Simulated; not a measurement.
# Ge2P (doublet): PBE, r2SCAN, B97M-V, PBE0, B3LYP, wB97M-V, B2PLYP, PBE-QIDH over vertical spin and charge gaps and displaced geometries, cc-pVDZ, part 2 of 3

Gaussian basis; cc-pVDZ, all electrons in the functionals, frozen cores in the correlation of double hybrids and RPA. The steps go on from the part before.

### 15 PBE0, displaced geometry v2

The input, in.yaml:

```yaml
crystal:
  periodic: [false, false, false]
  atoms:
    - {symbol: Ge, position_ang: [0.065346, -0.188626, 1.858357]}
    - {symbol: P, position_ang: [-0.099528, 0.941137, 0.008150]}
    - {symbol: Ge, position_ang: [-0.022907, -0.212676, -1.861832]}
basis:
  gaussian: {orbitals: cc-pVDZ}
magnetization: {spin_polarized: true, initial_magnetization: 1}
hamiltonian: {xc: {name: PBE0}}
output: {orbitals: {seedname: orbitals}}
```

Command:

```
$ dft run in.yaml --threads 1 --pin off --events-out ev --progress --plain --max-ram 2393MiB
```

Standard output (excerpt; [...] marks lines left out):

```text
Functional definition: PBE0
  name "PBE0"
  cite "Adamo & Barone, J. Chem. Phys. 110, 6158 (1999) doi:10.1063/1.478522"
  cite "Perdew, Burke & Ernzerhof, Phys. Rev. Lett. 77, 3865 (1996) doi:10.1103/PhysRevLett.77.3865"
  parent pbe
[...]
850 factors; integrals over basis functions are off by at most 8.1e-4 eV
[...]
mean field -122304.82400155 eV, -4494.6193808698 hartree, gradient 1.1e-5 eV, S^2 0.804324; 2 other end points of the search recorded, 0 dependent functions left out
reference -122304.82402376 eV, -4494.6193816860 hartree; 40, 39 occupied and 32, 33 virtual orbitals, 850 factors
Total energy: -122304.82402376 eV, -4494.6193816860 hartree
```

Run time: 9.5 s. Hardware: 1 thread of Intel Xeon at 2.80GHz, shared host.

From the report: ⟨S²⟩ of the determinant 0.804 (pure doublet: 0.75).

From charge 0, doublet: 0.000 eV.

### 16 B3LYP, charge 0, doublet

The input, in.yaml:

```yaml
crystal:
  periodic: [false, false, false]
  atoms:
    - {symbol: Ge, position_ang: [0.000000, -0.197066, 1.861801]}
    - {symbol: P, position_ang: [0.000000, 0.924323, 0.000000]}
    - {symbol: Ge, position_ang: [0.000000, -0.197066, -1.861801]}
basis:
  gaussian: {orbitals: cc-pVDZ}
magnetization: {spin_polarized: true, initial_magnetization: 1}
hamiltonian: {xc: {name: B3LYP}}
```

The command is unchanged.

Standard output (excerpt; [...] marks lines left out):

```text
Functional definition: B3LYP
  name "B3LYP"
  cite "Stephens, Devlin, Chabalowski & Frisch, J. Phys. Chem. 98, 11623 (1994) doi:10.1021/j100096a001"
  cite "Becke, Phys. Rev. A 38, 3098 (1988) doi:10.1103/PhysRevA.38.3098"
  cite "Lee, Yang & Parr, Phys. Rev. B 37, 785 (1988) doi:10.1103/PhysRevB.37.785"
  cite "Vosko, Wilk & Nusair, Can. J. Phys. 58, 1200 (1980) doi:10.1139/p80-159"
[...]
850 factors; integrals over basis functions are off by at most 8.1e-4 eV
[...]
mean field -122325.54952542 eV, -4495.3810298239 hartree, gradient 9.2e-6 eV, S^2 0.781541; 9 other end points of the search recorded, 0 dependent functions left out
reference -122325.54973069 eV, -4495.3810373673 hartree; 40, 39 occupied and 32, 33 virtual orbitals, 850 factors
Total energy: -122325.54973069 eV, -4495.3810373673 hartree
```

Run time: 27 s. Hardware: 1 thread of Intel Xeon at 2.80GHz, shared host; peak memory 0.28 GiB.

From the report: ⟨S²⟩ of the determinant 0.782 (pure doublet: 0.75).

### 17 B3LYP, charge 1, singlet

Changes to in.yaml since step 16:

```diff
@@ -8,3 +8,3 @@
   gaussian: {orbitals: cc-pVDZ}
-magnetization: {spin_polarized: true, initial_magnetization: 1}
+total_charge: 1
 hamiltonian: {xc: {name: B3LYP}}
```

The command is unchanged.

Standard output (excerpt; [...] marks lines left out):

```text
Functional definition: B3LYP
  name "B3LYP"
  cite "Stephens, Devlin, Chabalowski & Frisch, J. Phys. Chem. 98, 11623 (1994) doi:10.1021/j100096a001"
  cite "Becke, Phys. Rev. A 38, 3098 (1988) doi:10.1103/PhysRevA.38.3098"
  cite "Lee, Yang & Parr, Phys. Rev. B 37, 785 (1988) doi:10.1103/PhysRevB.37.785"
  cite "Vosko, Wilk & Nusair, Can. J. Phys. 58, 1200 (1980) doi:10.1139/p80-159"
[...]
850 factors; integrals over basis functions are off by at most 8.1e-4 eV
[...]
mean field -122318.89281020 eV, -4495.1364000514 hartree, gradient 8.0e-5 eV, S^2 0.000000; 0 other end points of the search recorded, 0 dependent functions left out
reference -122318.89302433 eV, -4495.1364079205 hartree; 39, 39 occupied and 33, 33 virtual orbitals, 850 factors
Total energy: -122318.89302433 eV, -4495.1364079205 hartree
```

Wall time 4.5 s (1 thread of Intel Xeon at 2.80GHz, shared host).

From charge 0, doublet: +6.657 eV.

### 18 B3LYP, displaced geometry v1

The input, in.yaml:

```yaml
crystal:
  periodic: [false, false, false]
  atoms:
    - {symbol: Ge, position_ang: [-0.019278, -0.212020, 1.885920]}
    - {symbol: P, position_ang: [-0.020111, 0.893226, 0.012966]}
    - {symbol: Ge, position_ang: [0.027853, -0.168853, -1.891448]}
basis:
  gaussian: {orbitals: cc-pVDZ}
magnetization: {spin_polarized: true, initial_magnetization: 1}
hamiltonian: {xc: {name: B3LYP}}
```

The command is unchanged.

Standard output (excerpt; [...] marks lines left out):

```text
Functional definition: B3LYP
  name "B3LYP"
  cite "Stephens, Devlin, Chabalowski & Frisch, J. Phys. Chem. 98, 11623 (1994) doi:10.1021/j100096a001"
  cite "Becke, Phys. Rev. A 38, 3098 (1988) doi:10.1103/PhysRevA.38.3098"
  cite "Lee, Yang & Parr, Phys. Rev. B 37, 785 (1988) doi:10.1103/PhysRevB.37.785"
  cite "Vosko, Wilk & Nusair, Can. J. Phys. 58, 1200 (1980) doi:10.1139/p80-159"
[...]
850 factors; integrals over basis functions are off by at most 8.0e-4 eV
[...]
mean field -122325.55640037 eV, -4495.3812824735 hartree, gradient 2.3e-6 eV, S^2 0.782160; 6 other end points of the search recorded, 0 dependent functions left out
reference -122325.55660497 eV, -4495.3812899925 hartree; 40, 39 occupied and 32, 33 virtual orbitals, 850 factors
Total energy: -122325.55660497 eV, -4495.3812899925 hartree
```

Wall time 25 s (1 thread of Intel Xeon at 2.80GHz, shared host); peak memory 0.28 GiB.

From the report: ⟨S²⟩ of the determinant 0.782 (pure doublet: 0.75).

From charge 0, doublet: -0.007 eV.

### 19 B3LYP, displaced geometry v2

The input, in.yaml:

```yaml
crystal:
  periodic: [false, false, false]
  atoms:
    - {symbol: Ge, position_ang: [0.065346, -0.188626, 1.858357]}
    - {symbol: P, position_ang: [-0.099528, 0.941137, 0.008150]}
    - {symbol: Ge, position_ang: [-0.022907, -0.212676, -1.861832]}
basis:
  gaussian: {orbitals: cc-pVDZ}
magnetization: {spin_polarized: true, initial_magnetization: 1}
hamiltonian: {xc: {name: B3LYP}}
```

The command is unchanged.

Standard output (excerpt; [...] marks lines left out):

```text
Functional definition: B3LYP
  name "B3LYP"
  cite "Stephens, Devlin, Chabalowski & Frisch, J. Phys. Chem. 98, 11623 (1994) doi:10.1021/j100096a001"
  cite "Becke, Phys. Rev. A 38, 3098 (1988) doi:10.1103/PhysRevA.38.3098"
  cite "Lee, Yang & Parr, Phys. Rev. B 37, 785 (1988) doi:10.1103/PhysRevB.37.785"
  cite "Vosko, Wilk & Nusair, Can. J. Phys. 58, 1200 (1980) doi:10.1139/p80-159"
[...]
850 factors; integrals over basis functions are off by at most 8.1e-4 eV
[...]
mean field -122325.55589543 eV, -4495.3812639171 hartree, gradient 1.6e-5 eV, S^2 0.783089; 8 other end points of the search recorded, 0 dependent functions left out
reference -122325.55610170 eV, -4495.3812714974 hartree; 40, 39 occupied and 32, 33 virtual orbitals, 850 factors
Total energy: -122325.55610170 eV, -4495.3812714974 hartree
```

It took 30 s on 1 thread of Intel Xeon at 2.80GHz, shared host; peak memory 0.28 GiB.

From the report: ⟨S²⟩ of the determinant 0.783 (pure doublet: 0.75).

From charge 0, doublet: -0.006 eV.

### 20 wB97M-V, charge 0, doublet

The input, in.yaml:

```yaml
crystal:
  periodic: [false, false, false]
  atoms:
    - {symbol: Ge, position_ang: [0.000000, -0.197066, 1.861801]}
    - {symbol: P, position_ang: [0.000000, 0.924323, 0.000000]}
    - {symbol: Ge, position_ang: [0.000000, -0.197066, -1.861801]}
basis:
  gaussian: {orbitals: cc-pVDZ}
magnetization: {spin_polarized: true, initial_magnetization: 1}
hamiltonian: {xc: {name: wB97M-V}}
output: {orbitals: {seedname: orbitals}}
```

Same command.

Standard output (excerpt; [...] marks lines left out):

```text
Functional definition: wB97M-V
  name "wB97M-V"
  cite "Mardirossian & Head-Gordon, J. Chem. Phys. 144, 214110 (2016) doi:10.1063/1.4952647"
  cite "Becke, J. Chem. Phys. 107, 8554 (1997) doi:10.1063/1.475007"
  cite "Vydrov & Van Voorhis, J. Chem. Phys. 133, 244103 (2010) doi:10.1063/1.3521275"
  # Of w^i u^j: cxij and so on, Table III.
[...]
  gx(w, u) = 1 - cx + cx01*u + cx10*w
[...]
850 factors; integrals over basis functions are off by at most 8.1e-4 eV
211 factors; integrals over basis functions are off by at most 2.3e-6 eV
[...]
mean field -122315.82436479 eV, -4495.0236367624 hartree, gradient 1.8e-5 eV, S^2 0.821386; 4 other end points of the search recorded, 0 dependent functions left out
reference -122315.82439768 eV, -4495.0236379711 hartree; 40, 39 occupied and 32, 33 virtual orbitals, 850 factors
Total energy: -122315.82439768 eV, -4495.0236379711 hartree
```

It took 34 s on 1 thread of Intel Xeon at 2.80GHz, shared host; peak memory 0.42 GiB.

From the report: ⟨S²⟩ of the determinant 0.821 (pure doublet: 0.75).

### 21 wB97M-V, charge 1, singlet

Changes to in.yaml since step 20:

```diff
@@ -8,4 +8,4 @@
   gaussian: {orbitals: cc-pVDZ}
-magnetization: {spin_polarized: true, initial_magnetization: 1}
+total_charge: 1
 hamiltonian: {xc: {name: wB97M-V}}
-output: {orbitals: {seedname: orbitals}}
+output: {forces: true, orbitals: {seedname: orbitals}}
```

Launched as before.

Standard output (excerpt; [...] marks lines left out):

```text
Functional definition: wB97M-V
  name "wB97M-V"
  cite "Mardirossian & Head-Gordon, J. Chem. Phys. 144, 214110 (2016) doi:10.1063/1.4952647"
  cite "Becke, J. Chem. Phys. 107, 8554 (1997) doi:10.1063/1.475007"
  cite "Vydrov & Van Voorhis, J. Chem. Phys. 133, 244103 (2010) doi:10.1063/1.3521275"
  # Of w^i u^j: cxij and so on, Table III.
[...]
  gx(w, u) = 1 - cx + cx01*u + cx10*w
[...]
reference -122309.20163688 eV, -4494.7802560010 hartree; 39, 39 occupied and 33, 33 virtual orbitals, 850 factors
Total energy: -122309.20163688 eV, -4494.7802560010 hartree
Atom 0 at     0.000000    -0.197066     1.861801 Å, force     0.000000    -0.172649    -0.123052 eV/Å
Atom 1 at     0.000000     0.924323     0.000000 Å, force    -0.000000     0.345297     0.000000 eV/Å
Atom 2 at     0.000000    -0.197066    -1.861801 Å, force    -0.000000    -0.172649     0.123052 eV/Å
Dipole moment:     0.000000    -0.301850     0.000000 e Å
```

Wall time 16 s (1 thread of Intel Xeon at 2.80GHz, shared host).

From charge 0, doublet: +6.623 eV.

### 22 wB97M-V, displaced geometry v1

The input, in.yaml:

```yaml
crystal:
  periodic: [false, false, false]
  atoms:
    - {symbol: Ge, position_ang: [-0.019278, -0.212020, 1.885920]}
    - {symbol: P, position_ang: [-0.020111, 0.893226, 0.012966]}
    - {symbol: Ge, position_ang: [0.027853, -0.168853, -1.891448]}
basis:
  gaussian: {orbitals: cc-pVDZ}
magnetization: {spin_polarized: true, initial_magnetization: 1}
hamiltonian: {xc: {name: wB97M-V}}
output: {forces: true, orbitals: {seedname: orbitals}}
```

Same command.

Standard output:

```text
Functional definition: wB97M-V
  name "wB97M-V"
  cite "Mardirossian & Head-Gordon, J. Chem. Phys. 144, 214110 (2016) doi:10.1063/1.4952647"
  cite "Becke, J. Chem. Phys. 107, 8554 (1997) doi:10.1063/1.475007"
  cite "Vydrov & Van Voorhis, J. Chem. Phys. 133, 244103 (2010) doi:10.1063/1.3521275"
  # Of w^i u^j: cxij and so on, Table III.
  parameter omega = 0.3/bohr
  parameter cx = 0.15
  parameter cx01 = 1.007
  parameter cx10 = 0.259
  parameter css00 = 0.443
  parameter css04 = -1.437
  parameter css10 = -4.535
  parameter css20 = -3.390
  parameter css43 = 4.278
  parameter cos00 = 1.000
  parameter cos10 = 1.358
  parameter cos20 = 2.924
  parameter cos21 = -8.812
  parameter cos60 = -1.390
  parameter cos61 = 9.142
  parameter b = 6.0
  parameter c = 0.01
  gx(w, u) = 1 - cx + cx01*u + cx10*w
  gss(w, u) = css00 + css04*u^4 + css10*w + css20*w^2 + css43*w^4*u^3
  gos(w, u) = cos00 + cos10*w + (cos20 + cos21*u)*w^2 + (cos60 + cos61*u)*w^6
  exchange = spin_sum(e_x_unif_sr(omega)*gx(b97_w, b97_u_x)) + cx*exact_x_sr(omega) + exact_x_lr(omega)
  correlation = spin_sum(e_c_pw_mod_same_spin*gss(b97_w, b97_u_same))
      + integral(e_c_pw_mod_opposite_spin*gos(b97_w_opposite, b97_u_opposite)) + vv10(b, c)
850 factors; integrals over basis functions are off by at most 8.0e-4 eV
211 factors; integrals over basis functions are off by at most 2.1e-6 eV
mean field evaluation 1: about -122314.7410 eV, gradient 1.1e1 eV
mean field evaluation 2: about -122314.8112 eV, gradient 1.1e1 eV
mean field evaluation 4: about -122315.7956 eV, gradient 5.1e-1 eV
mean field evaluation 8: about -122315.8197 eV, gradient 3.3e-2 eV
mean field evaluation 16: about -122315.8197 eV, gradient 6.9e-4 eV
mean field evaluation 32: about -122315.3990 eV, gradient 2.2e0 eV
mean field -122315.81974466 eV, -4495.0234669758 hartree, gradient 1.2e-5 eV, S^2 0.823294; 4 other end points of the search recorded, 0 dependent functions left out
the calculation of the forces begins
reference -122315.81977767 eV, -4495.0234681889 hartree; 40, 39 occupied and 32, 33 virtual orbitals, 850 factors
Total energy: -122315.81977767 eV, -4495.0234681889 hartree
Atom 0 at    -0.019278    -0.212020     1.885920 Å, force     0.001504    -0.034318    -0.057944 eV/Å
Atom 1 at    -0.020111     0.893226     0.012966 Å, force    -0.000579     0.047908    -0.038508 eV/Å
Atom 2 at     0.027853    -0.168853    -1.891448 Å, force    -0.000925    -0.013589     0.096451 eV/Å
Dipole moment:     0.004469    -0.198062    -0.003646 e Å
```

Run time: 39 s. Hardware: 1 thread of Intel Xeon at 2.80GHz, shared host; peak memory 0.42 GiB.

From the report: ⟨S²⟩ of the determinant 0.823 (pure doublet: 0.75).

From charge 0, doublet: +0.005 eV.

### 23 wB97M-V, displaced geometry v2

The input, in.yaml:

```yaml
crystal:
  periodic: [false, false, false]
  atoms:
    - {symbol: Ge, position_ang: [0.065346, -0.188626, 1.858357]}
    - {symbol: P, position_ang: [-0.099528, 0.941137, 0.008150]}
    - {symbol: Ge, position_ang: [-0.022907, -0.212676, -1.861832]}
basis:
  gaussian: {orbitals: cc-pVDZ}
magnetization: {spin_polarized: true, initial_magnetization: 1}
hamiltonian: {xc: {name: wB97M-V}}
output: {orbitals: {seedname: orbitals}}
```

Same command.

Standard output (excerpt; [...] marks lines left out):

```text
Functional definition: wB97M-V
  name "wB97M-V"
  cite "Mardirossian & Head-Gordon, J. Chem. Phys. 144, 214110 (2016) doi:10.1063/1.4952647"
  cite "Becke, J. Chem. Phys. 107, 8554 (1997) doi:10.1063/1.475007"
  cite "Vydrov & Van Voorhis, J. Chem. Phys. 133, 244103 (2010) doi:10.1063/1.3521275"
  # Of w^i u^j: cxij and so on, Table III.
[...]
  gx(w, u) = 1 - cx + cx01*u + cx10*w
[...]
850 factors; integrals over basis functions are off by at most 8.1e-4 eV
212 factors; integrals over basis functions are off by at most 2.1e-6 eV
[...]
mean field -122315.82379456 eV, -4495.0236158070 hartree, gradient 1.3e-5 eV, S^2 0.824490; 4 other end points of the search recorded, 0 dependent functions left out
reference -122315.82382745 eV, -4495.0236170157 hartree; 40, 39 occupied and 32, 33 virtual orbitals, 850 factors
Total energy: -122315.82382745 eV, -4495.0236170157 hartree
```

Wall time 30 s (1 thread of Intel Xeon at 2.80GHz, shared host); peak memory 0.42 GiB.

From the report: ⟨S²⟩ of the determinant 0.824 (pure doublet: 0.75).

From charge 0, doublet: +0.001 eV.

### 24 B2PLYP, charge 0, doublet

The input, in.yaml:

```yaml
crystal:
  periodic: [false, false, false]
  atoms:
    - {symbol: Ge, position_ang: [0.000000, -0.197066, 1.861801]}
    - {symbol: P, position_ang: [0.000000, 0.924323, 0.000000]}
    - {symbol: Ge, position_ang: [0.000000, -0.197066, -1.861801]}
basis:
  gaussian: {orbitals: cc-pVDZ}
magnetization: {spin_polarized: true, initial_magnetization: 1}
hamiltonian: {xc: {name: B2PLYP}}
correlation: {electrons: outside_noble_gas}
```

The command is unchanged.

Standard output (excerpt; [...] marks lines left out):

```text
Functional definition: B2PLYP
  name "B2PLYP"
  cite "Grimme, J. Chem. Phys. 124, 034108 (2006) doi:10.1063/1.2148954"
  cite "Becke, Phys. Rev. A 38, 3098 (1988) doi:10.1103/PhysRevA.38.3098"
  cite "Lee, Yang & Parr, Phys. Rev. B 37, 785 (1988) doi:10.1103/PhysRevB.37.785"
[...]
850 factors; integrals over basis functions are off by at most 8.1e-4 eV
[...]
mean field -122293.95570677 eV, -4494.2199784034 hartree, gradient 7.1e-6 eV, S^2 0.864711; 6 other end points of the search recorded, 0 dependent functions left out
33 core orbitals not correlated: weight in the atoms' cores, before any rotation towards them, 0.999 or more for the frozen orbitals, at most 0.001 for the correlated occupied ones
reference -122293.95583790 eV, -4494.2199832224 hartree; 7, 6 occupied and 32, 33 virtual orbitals, 850 factors
second order -8.78775976 eV of doubles, -0.00000000 eV of singles
Total energy: -122296.32853304 eV, -4494.3071781604 hartree
```

Run time: 15 s. Hardware: 1 thread of Intel Xeon at 2.80GHz, shared host; peak memory 0.28 GiB.

From the report: ⟨S²⟩ of the determinant 0.865 (pure doublet: 0.75).

### 25 B2PLYP, charge 1, singlet

Changes to in.yaml since step 24:

```diff
@@ -8,3 +8,3 @@
   gaussian: {orbitals: cc-pVDZ}
-magnetization: {spin_polarized: true, initial_magnetization: 1}
+total_charge: 1
 hamiltonian: {xc: {name: B2PLYP}}
```

Launched as before.

Standard output (excerpt; [...] marks lines left out):

```text
Functional definition: B2PLYP
  name "B2PLYP"
  cite "Grimme, J. Chem. Phys. 124, 034108 (2006) doi:10.1063/1.2148954"
  cite "Becke, Phys. Rev. A 38, 3098 (1988) doi:10.1103/PhysRevA.38.3098"
  cite "Lee, Yang & Parr, Phys. Rev. B 37, 785 (1988) doi:10.1103/PhysRevB.37.785"
[...]
850 factors; integrals over basis functions are off by at most 8.1e-4 eV
[...]
mean field -122287.46999222 eV, -4493.9816327897 hartree, gradient 1.5e-6 eV, S^2 0.000000; 0 other end points of the search recorded, 0 dependent functions left out
33 core orbitals not correlated: weight in the atoms' cores, before any rotation towards them, 0.999 or more for the frozen orbitals, at most 0.001 for the correlated occupied ones
reference -122287.47012624 eV, -4493.9816377149 hartree; 6, 6 occupied and 33, 33 virtual orbitals, 850 factors
second order -8.92706320 eV of doubles, -0.00000000 eV of singles
Total energy: -122289.88043330 eV, -4494.0702148658 hartree
```

It took 6.5 s on 1 thread of Intel Xeon at 2.80GHz, shared host.

From charge 0, doublet: +6.448 eV.

### 26 B2PLYP, displaced geometry v1

The input, in.yaml:

```yaml
crystal:
  periodic: [false, false, false]
  atoms:
    - {symbol: Ge, position_ang: [-0.019278, -0.212020, 1.885920]}
    - {symbol: P, position_ang: [-0.020111, 0.893226, 0.012966]}
    - {symbol: Ge, position_ang: [0.027853, -0.168853, -1.891448]}
basis:
  gaussian: {orbitals: cc-pVDZ}
magnetization: {spin_polarized: true, initial_magnetization: 1}
hamiltonian: {xc: {name: B2PLYP}}
correlation: {electrons: outside_noble_gas}
```

Same command.

Standard output (excerpt; [...] marks lines left out):

```text
Functional definition: B2PLYP
  name "B2PLYP"
  cite "Grimme, J. Chem. Phys. 124, 034108 (2006) doi:10.1063/1.2148954"
  cite "Becke, Phys. Rev. A 38, 3098 (1988) doi:10.1103/PhysRevA.38.3098"
  cite "Lee, Yang & Parr, Phys. Rev. B 37, 785 (1988) doi:10.1103/PhysRevB.37.785"
[...]
850 factors; integrals over basis functions are off by at most 8.0e-4 eV
[...]
mean field -122293.95883001 eV, -4494.2200931803 hartree, gradient 8.7e-6 eV, S^2 0.867098; 6 other end points of the search recorded, 0 dependent functions left out
33 core orbitals not correlated: weight in the atoms' cores, before any rotation towards them, 0.999 or more for the frozen orbitals, at most 0.001 for the correlated occupied ones
reference -122293.95896071 eV, -4494.2200979834 hartree; 7, 6 occupied and 32, 33 virtual orbitals, 850 factors
second order -8.79702358 eV of doubles, -0.00000000 eV of singles
Total energy: -122296.33415708 eV, -4494.3073848400 hartree
```

It took 16 s on 1 thread of Intel Xeon at 2.80GHz, shared host; peak memory 0.28 GiB.

From the report: ⟨S²⟩ of the determinant 0.867 (pure doublet: 0.75).

From charge 0, doublet: -0.006 eV.

### 27 B2PLYP, displaced geometry v2

The input, in.yaml:

```yaml
crystal:
  periodic: [false, false, false]
  atoms:
    - {symbol: Ge, position_ang: [0.065346, -0.188626, 1.858357]}
    - {symbol: P, position_ang: [-0.099528, 0.941137, 0.008150]}
    - {symbol: Ge, position_ang: [-0.022907, -0.212676, -1.861832]}
basis:
  gaussian: {orbitals: cc-pVDZ}
magnetization: {spin_polarized: true, initial_magnetization: 1}
hamiltonian: {xc: {name: B2PLYP}}
correlation: {electrons: outside_noble_gas}
```

Same command.

Standard output (excerpt; [...] marks lines left out):

```text
Functional definition: B2PLYP
  name "B2PLYP"
  cite "Grimme, J. Chem. Phys. 124, 034108 (2006) doi:10.1063/1.2148954"
  cite "Becke, Phys. Rev. A 38, 3098 (1988) doi:10.1103/PhysRevA.38.3098"
  cite "Lee, Yang & Parr, Phys. Rev. B 37, 785 (1988) doi:10.1103/PhysRevB.37.785"
[...]
850 factors; integrals over basis functions are off by at most 8.1e-4 eV
[...]
mean field -122293.96142118 eV, -4494.2201884040 hartree, gradient 4.5e-6 eV, S^2 0.870879; 6 other end points of the search recorded, 0 dependent functions left out
33 core orbitals not correlated: weight in the atoms' cores, before any rotation towards them, 0.999 or more for the frozen orbitals, at most 0.001 for the correlated occupied ones
reference -122293.96155294 eV, -4494.2201932462 hartree; 7, 6 occupied and 32, 33 virtual orbitals, 850 factors
second order -8.78435184 eV of doubles, -0.00000000 eV of singles
Total energy: -122296.33332794 eV, -4494.3073543696 hartree
```

It took 13 s on 1 thread of Intel Xeon at 2.80GHz, shared host; peak memory 0.28 GiB.

From the report: ⟨S²⟩ of the determinant 0.871 (pure doublet: 0.75).

From charge 0, doublet: -0.005 eV.

[end of part 2 of 3]
